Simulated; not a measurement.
# Te2Mo: a line through an energy map

Aim: follow the energy of Te₂Mo (P-6m2, No. 187; 3 atoms in the cell) along one coordinate, lattice constant a (and b), with the other held at lattice constant c = 17.08 Å.

Computed with an electronic-structure code (DFT LDA, scalar-relativistic, plane waves, PAW, unless a step's input says otherwise).

1 further run of the same task is left out (set aside as unsound or not needed).

## (1) The structure to begin with

It takes space group P-6m2 (No. 187, hexagonal). Conventional cell: a = 3.467 Å, b = 3.467 Å, c = 17.521 Å, α = 90.00°, β = 90.00°, γ = 120.00°. Around Te (site symmetry 3m) lie 3 Mo at 2.69 Å. Mo (site symmetry -6m2) has 6 Te at 2.69 Å as nearest neighbours.

Structure file:

```cif
data_structure
_symmetry_space_group_name_H-M 'P-6m2'
_symmetry_Int_Tables_number 187
_cell_length_a 3.4666
_cell_length_b 3.4666
_cell_length_c 17.5209
_cell_angle_alpha 90.000
_cell_angle_beta 90.000
_cell_angle_gamma 120.000
_cell_volume 182.35
loop_
_atom_site_label
_atom_site_type_symbol
_atom_site_symmetry_multiplicity
_atom_site_Wyckoff_symbol
_atom_site_fract_x
_atom_site_fract_y
_atom_site_fract_z
_atom_site_occupancy
Te1 Te 2 h 0.33333 0.66667 0.89754 1
Mo1 Mo 1 a 0.00000 0.00000 0.00000 1
```

It goes back to an entry of the Materials Project, which need not be the stable form.

This cell was relaxed beforehand with the same method: volume 60.78 Å³/atom, gap on the mesh 1.24 eV.

## (2) Plan of the line

The energy is mapped over the lattice constants a and c of the conventional cell.

The axes are (1) lattice constant a (and b): 5 values from 3.293 to 3.640 Å; (2) lattice constant c: 5 values from 16.64 to 18.40 Å.

Nothing else is relaxed (fractional coordinates fixed). Energies count from the relaxed crystal. Points are written as (first, second).

## (3) Point (3.293 Å, 17.08 Å)

Contents of input.yaml:

```yaml
crystal:
  lattice:
    - [3.2933, 0.0, 0.0]
    - [-1.64665, 2.8520814623, 0.0]
    - [0.0, 0.0, 17.0829]
  atoms:
    - { symbol: Te, position: [0.3333333333, 0.6666666667, 0.897543608] }
    - { symbol: Te, position: [0.3333333333, 0.6666666667, 0.102456392] }
    - { symbol: Mo, position: [0.0, 0.0, 0.0] }
basis:
  ecutwfc: 420
kpoints:
  mp_grid: { grid: [9, 9, 2] }
hamiltonian:
  xc: lda
  pseudopotentials: { kind: paw, paw: { folder: soft_1 } }
scf:
  occupations: { method: gaussian, width: 0.05 }
output:
  forces: true
  stress: true
  eigenvalues: true
```

The run is started by

```console
dft run input.yaml --threads 1 --pin off --max-ram 2048MiB --backend cpu --events-out ev --progress --plain --runs-dir out
```

Standard output, shortened:

```text
Warning: <dir> the record states the generating functional pbe (its physics header spells it `PBE`), which answers neither for hamiltonian.xc's functional nor for the lda family's — results may be inconsistent (PPs are generated against a specific XC)
[...]
Warning: RAYON_NUM_THREADS=1 ignored (pool sized by the plan → 1); use --threads N
[...]
Pseudopotentials: kind: paw
Pseudopotential: Te, paw, valence charge 16, recommended cutoff 420 eV (normal), <dir>
Pseudopotential: Mo, paw, valence charge 14, recommended cutoff 420 eV (normal), <dir>
Functional definition: SPW92
[...]
Crystal: 3 atoms, lattice volume = 160.456 Å³
Basis set: ecut = 420 eV, 3165 PW (Γ)
Bands: 28, of which v1, the nominal top of the filled ones, is band 23 counted from 1 (22 counted from 0)
Symmetry: 12 space group operations
Space group: P-6m2 (ITA 187), of the structure as read, at distance tolerance 5.4e-5 Å
k-points: 24 of 162 (time reversal used)
[...]
SCF iter   1: F=—  HF=-18498.405888 eV  |F-HF|=—  |Δ(HF+E_count)|=         —  Δρ=2.88e-2  dr2=2.13e0  ethr=3.10e-3  ⟨swp⟩=11.1  Hψ=3858  notcnv=0
[...]
SCF iter   9: F=-18497.711875 eV  HF=-18497.711875 eV  |F-HF|=6.69e-10  |Δ(HF+E_count)|=   2.44e-8  Δρ=9.96e-7  dr2=2.13e-9  ethr=1.24e-10  ⟨swp⟩=2.8  Hψ=2564  notcnv=0
[...]
SCF converged after 9 iterations
Free energy (F): -18497.711875 eV
[...]
E sigma→0 (E₀):  -18497.711875 eV
Fermi energy:    3.606566 eV
[...]
--- Forces (eV/Å), atoms counted from 1 ---
  atom   1  Te    -0.00000000    -0.00000000    -2.01114106
  atom   2  Te    -0.00000000    -0.00000000     2.01114106
  atom   3  Mo     0.00000000     0.00000000     0.00000000
[...]
--- Stress (GPa, compression-positive) ---
        7.191047       0.000000      -0.000000
       -0.000000       7.191047       0.000000
       -0.000000       0.000000       7.029357
  P = ⅓ Tr σ = 7.1372 GPa (71.372 kbar)
--- Band table (eV; the first three rows and the last of 24) ---
  k-point 0: bands = ["-57.3925", "-33.6551", "-33.6551", "-33.6306", "-33.6306", "-33.5587", "-33.5587", "-33.5407", "-33.5407", "-33.5396", "-33.5254", "-31.8079", "-31.4183", "-31.4183", "-10.8958", "-9.7285", "-2.9369", "0.6135", "1.0626", "1.0626", "1.8852", "2.0557", "2.0557", [...]
[...]
```

Wall time 17 s (1 thread of Arm Neoverse N1, shared host); peak memory 0.36 GiB.

On the map this point reads 145 meV/atom.

## (4) Variant: occupations.method cold, occupations.width 0.3, ecutwfc left out

input.yaml, as its differences from that of step 3:

```diff
@@ -9,4 +9,2 @@
     - { symbol: Mo, position: [0.0, 0.0, 0.0] }
-basis:
-  ecutwfc: 420
 kpoints:
@@ -17,6 +15,6 @@
 scf:
-  occupations: { method: gaussian, width: 0.05 }
+  occupations: { method: cold, width: 0.3 }
 output:
   forces: true
+  eigenvalues: true
   stress: true
-  eigenvalues: true
```

The run is started by

```console
dft run input.yaml --threads 1 --pin off --max-ram 2048MiB --backend cpu --events-out ev --progress --plain --runs-dir out
```

Standard output, shortened:

```text
Warning: <dir> the record states the generating functional pbe (its physics header spells it `PBE`), which answers neither for hamiltonian.xc's functional nor for the lda family's — results may be inconsistent (PPs are generated against a specific XC)
[...]
Warning: RAYON_NUM_THREADS=1 ignored (pool sized by the plan → 1); use --threads N
[...]
[... 4 set-up lines as earlier in the session ...]
[...]
Crystal: 3 atoms, lattice volume = 160.456 Å³
Basis set: ecut = 420 eV, 3165 PW (Γ)
Bands: 28, of which v1, the nominal top of the filled ones, is band 23 counted from 1 (22 counted from 0)
[... 2 set-up lines as earlier in the session ...]
k-points: 24 of 162 (time reversal used)
[...]
Free energy (F): -18497.711874 eV
F+E_penalty+E_count: -18497.711875 eV  (lagrangian_ev)
[...]
E sigma→0 (E₀):  -18497.711874 eV
Fermi energy:    3.716788 eV
Smearing:        width narrowed from 0.3000 eV (input) to 0.1720 eV after iteration 9, whose occupations did not sum to the number of electrons (Fermi level in a gap)
Step filling:    the computed levels leave a gap of 1.3228 eV = 7.7 smearing widths at the electron count; against every level under it full and every level over it empty, smearing changes F+E_penalty+E_count by +7.44e-8 meV and its σ→0 estimate by -2.46e-6 meV
[...]
--- Forces (eV/Å), atoms counted from 1 ---
  atom   1  Te    -0.00000000    -0.00000000    -2.01122878
  atom   2  Te    -0.00000000    -0.00000000     2.01122878
  atom   3  Mo     0.00000000     0.00000000     0.00000000
[...]
--- Stress (GPa, compression-positive) ---
        7.191325       0.000000      -0.000000
        0.000000       7.191325       0.000000
       -0.000000       0.000000       7.029621
  P = ⅓ Tr σ = 7.1374 GPa (71.374 kbar)
--- Band table (eV; the first three rows and the last of 24) ---
[...]
```

Wall time 27 s (1 thread of Arm Neoverse N1, shared host); peak memory 0.36 GiB.

| run | ending | energy change | pressure (GPa) | gap (eV) | force (eV/Å) | cycles | time |
| --- | --- | --- | --- | --- | --- | --- | --- |
| step 3 | converged | 0 | 7.1 | 1.32 | 2.01 | 9 | 17 s |
| variant | converged | 0.0 meV/atom (σ→0) | 7.1 | 1.32 | 2.01 | 14 | 27 s |

Changing the smearing leaves the energy as it was (0.0 meV/atom). Cost: 14 SCF cycles against 9, 27 s against 17 s.

## (5) The run at (3.380 Å, 17.08 Å)

input.yaml, as its differences from that of step 3:

```diff
@@ -2,4 +2,4 @@
   lattice:
-    - [3.2933, 0.0, 0.0]
-    - [-1.64665, 2.8520814623, 0.0]
+    - [3.38, 0.0, 0.0]
+    - [-1.69, 2.9271658648, 0.0]
     - [0.0, 0.0, 17.0829]
```

The run is started by

```console
dft run input.yaml --threads 1 --pin off --max-ram 2048MiB --backend cpu --events-out ev --progress --plain --runs-dir out
```

Standard output, shortened:

```text
Warning: <dir> the record states the generating functional pbe (its physics header spells it `PBE`), which answers neither for hamiltonian.xc's functional nor for the lda family's — results may be inconsistent (PPs are generated against a specific XC)
[...]
Warning: RAYON_NUM_THREADS=1 ignored (pool sized by the plan → 1); use --threads N
[...]
[... 4 set-up lines as earlier in the session ...]
[...]
Crystal: 3 atoms, lattice volume = 169.015 Å³
Basis set: ecut = 420 eV, 3321 PW (Γ)
Bands: 28, of which v1, the nominal top of the filled ones, is band 23 counted from 1 (22 counted from 0)
[... 1 set-up line as earlier in the session ...]
Space group: P-6m2 (ITA 187), of the structure as read, at distance tolerance 5.5e-5 Å
k-points: 24 of 162 (time reversal used)
[...]
SCF iter   1: F=—  HF=-18498.690962 eV  |F-HF|=—  |Δ(HF+E_count)|=         —  Δρ=2.99e-2  dr2=2.09e0  ethr=3.10e-3  ⟨swp⟩=11.1  Hψ=3800  notcnv=0
[...]
SCF iter   9: F=-18497.997051 eV  HF=-18497.997051 eV  |F-HF|=2.31e-9  |Δ(HF+E_count)|=   3.16e-8  Δρ=1.52e-6  dr2=7.07e-9  ethr=2.17e-10  ⟨swp⟩=7.0  Hψ=2932  notcnv=0
[...]
SCF converged after 9 iterations
Free energy (F): -18497.997051 eV
[...]
E sigma→0 (E₀):  -18497.997051 eV
Fermi energy:    3.074544 eV
[...]
--- Forces (eV/Å), atoms counted from 1 ---
  atom   1  Te    -0.00000000     0.00000000    -1.29844062
  atom   2  Te    -0.00000000     0.00000000     1.29844062
  atom   3  Mo     0.00000000    -0.00000000     0.00000000
[...]
--- Stress (GPa, compression-positive) ---
        3.641656       0.000000      -0.000000
        0.000000       3.641656      -0.000000
       -0.000000      -0.000000       4.308356
  P = ⅓ Tr σ = 3.8639 GPa (38.639 kbar)
--- Band table (eV; the first three rows and the last of 24) ---
  k-point 0: bands = ["-57.9034", "-34.0167", "-34.0167", "-33.9946", "-33.9946", "-33.9306", "-33.9306", "-33.9144", "-33.9144", "-33.9083", "-33.8946", "-32.2376", "-31.9531", "-31.9531", "-10.9302", "-9.7929", "-3.0769", "0.4491", "0.6179", "0.6179", "1.5524", "1.5524", "1.7165", [...]
[...]
```

Run time: 15 s. Hardware: 1 thread of Arm Neoverse N1, shared host; peak memory 0.37 GiB.

That is 50 meV/atom from the zero.

## (6) Point (3.467 Å, 17.08 Å)

input.yaml, as its differences from that of step 5:

```diff
@@ -2,4 +2,4 @@
   lattice:
-    - [3.38, 0.0, 0.0]
-    - [-1.69, 2.9271658648, 0.0]
+    - [3.4666382429, 0.0, 0.0]
+    - [-1.7333191214, 3.0021967841, 0.0]
     - [0.0, 0.0, 17.0829]
```

The run is started by

```console
dft run input.yaml --threads 1 --pin off --max-ram 2048MiB --backend cpu --events-out ev --progress --plain --runs-dir out
```

Standard output, shortened:

```text
Warning: <dir> the record states the generating functional pbe (its physics header spells it `PBE`), which answers neither for hamiltonian.xc's functional nor for the lda family's — results may be inconsistent (PPs are generated against a specific XC)
[...]
Warning: RAYON_NUM_THREADS=1 ignored (pool sized by the plan → 1); use --threads N
[...]
[... 4 set-up lines as earlier in the session ...]
[...]
Crystal: 3 atoms, lattice volume = 177.791 Å³
Basis set: ecut = 420 eV, 3459 PW (Γ)
Bands: 28, of which v1, the nominal top of the filled ones, is band 23 counted from 1 (22 counted from 0)
[... 1 set-up line as earlier in the session ...]
Space group: P-6m2 (ITA 187), of the structure as read, at distance tolerance 5.6e-5 Å
k-points: 24 of 162 (time reversal used)
[...]
SCF iter   1: F=—  HF=-18498.833633 eV  |F-HF|=—  |Δ(HF+E_count)|=         —  Δρ=3.11e-2  dr2=2.28e0  ethr=3.10e-3  ⟨swp⟩=10.9  Hψ=3702  notcnv=0
[...]
SCF iter   9: F=-18498.116714 eV  HF=-18498.116714 eV  |F-HF|=3.51e-9  |Δ(HF+E_count)|=   1.06e-7  Δρ=1.72e-6  dr2=1.22e-8  ethr=2.17e-10  ⟨swp⟩=8.0  Hψ=2911  notcnv=0
[...]
SCF converged after 9 iterations
Free energy (F): -18498.116714 eV
[...]
E sigma→0 (E₀):  -18498.116714 eV
Fermi energy:    2.588641 eV
[...]
--- Forces (eV/Å), atoms counted from 1 ---
  atom   1  Te    -0.00000000     0.00000000    -0.68964233
  atom   2  Te    -0.00000000     0.00000000     0.68964233
  atom   3  Mo     0.00000000    -0.00000000     0.00000000
[...]
--- Stress (GPa, compression-positive) ---
        0.850940       0.000000       0.000000
        0.000000       0.850940       0.000000
        0.000000       0.000000       2.175295
  P = ⅓ Tr σ = 1.2924 GPa (12.924 kbar)
--- Band table (eV; the first three rows and the last of 24) ---
  k-point 0: bands = ["-58.3810", "-34.3587", "-34.3587", "-34.3391", "-34.3391", "-34.2815", "-34.2815", "-34.2669", "-34.2669", "-34.2578", "-34.2446", "-32.6450", "-32.4475", "-32.4475", "-10.9743", "-9.8663", "-3.2025", "0.2061", "0.2061", "0.2947", "1.0945", "1.0945", "1.5407", [...]
[...]
```

It took 17 s on 1 thread of Arm Neoverse N1, shared host; peak memory 0.37 GiB.

Energy on the map's scale: 10 meV/atom.

## (7) Point (3.553 Å, 17.08 Å)

input.yaml, as its differences from that of step 6:

```diff
@@ -2,4 +2,4 @@
   lattice:
-    - [3.4666382429, 0.0, 0.0]
-    - [-1.7333191214, 3.0021967841, 0.0]
+    - [3.5533, 0.0, 0.0]
+    - [-1.77665, 3.0772480673, 0.0]
     - [0.0, 0.0, 17.0829]
```

The run is started by

```console
dft run input.yaml --threads 1 --pin off --max-ram 2048MiB --backend cpu --events-out ev --progress --plain --runs-dir out
```

Standard output, shortened:

```text
Warning: <dir> the record states the generating functional pbe (its physics header spells it `PBE`), which answers neither for hamiltonian.xc's functional nor for the lda family's — results may be inconsistent (PPs are generated against a specific XC)
[...]
Warning: RAYON_NUM_THREADS=1 ignored (pool sized by the plan → 1); use --threads N
[...]
[... 4 set-up lines as earlier in the session ...]
[...]
Crystal: 3 atoms, lattice volume = 186.791 Å³
Basis set: ecut = 420 eV, 3615 PW (Γ)
Bands: 28, of which v1, the nominal top of the filled ones, is band 23 counted from 1 (22 counted from 0)
[... 1 set-up line as earlier in the session ...]
Space group: P-6m2 (ITA 187), of the structure as read, at distance tolerance 5.7e-5 Å
k-points: 24 of 162 (time reversal used)
[...]
SCF iter   1: F=—  HF=-18498.858818 eV  |F-HF|=—  |Δ(HF+E_count)|=         —  Δρ=3.24e-2  dr2=2.66e0  ethr=3.10e-3  ⟨swp⟩=10.4  Hψ=3608  notcnv=0
[...]
SCF iter   9: F=-18498.100222 eV  HF=-18498.100222 eV  |F-HF|=1.11e-9  |Δ(HF+E_count)|=   8.74e-8  Δρ=1.70e-6  dr2=1.17e-8  ethr=2.17e-10  ⟨swp⟩=7.7  Hψ=3076  notcnv=0
[...]
SCF converged after 9 iterations
Free energy (F): -18498.100222 eV
[...]
E sigma→0 (E₀):  -18498.100222 eV
Fermi energy:    2.131594 eV
[...]
--- Forces (eV/Å), atoms counted from 1 ---
  atom   1  Te    -0.00000000    -0.00000000    -0.17398930
  atom   2  Te    -0.00000000    -0.00000000     0.17398930
  atom   3  Mo     0.00000000     0.00000000     0.00000000
[...]
--- Stress (GPa, compression-positive) ---
       -1.340785       0.000000       0.000000
       -0.000000      -1.340785       0.000000
        0.000000       0.000000       0.522221
  P = ⅓ Tr σ = -0.7198 GPa (-7.198 kbar)
--- Band table (eV; the first three rows and the last of 24) ---
  k-point 0: bands = ["-58.8282", "-34.6828", "-34.6828", "-34.6658", "-34.6658", "-34.6134", "-34.6134", "-34.6002", "-34.6002", "-34.5895", "-34.5768", "-33.0317", "-32.9062", "-32.9062", "-11.0271", "-9.9481", "-3.3172", "-0.1759", "-0.1759", "0.1486", "0.6764", "0.6764", "1.3577", [...]
[...]
```

It took 18 s on 1 thread of Arm Neoverse N1, shared host; peak memory 0.38 GiB.

Energy on the map's scale: 16 meV/atom.

[end of part 1 of 2]
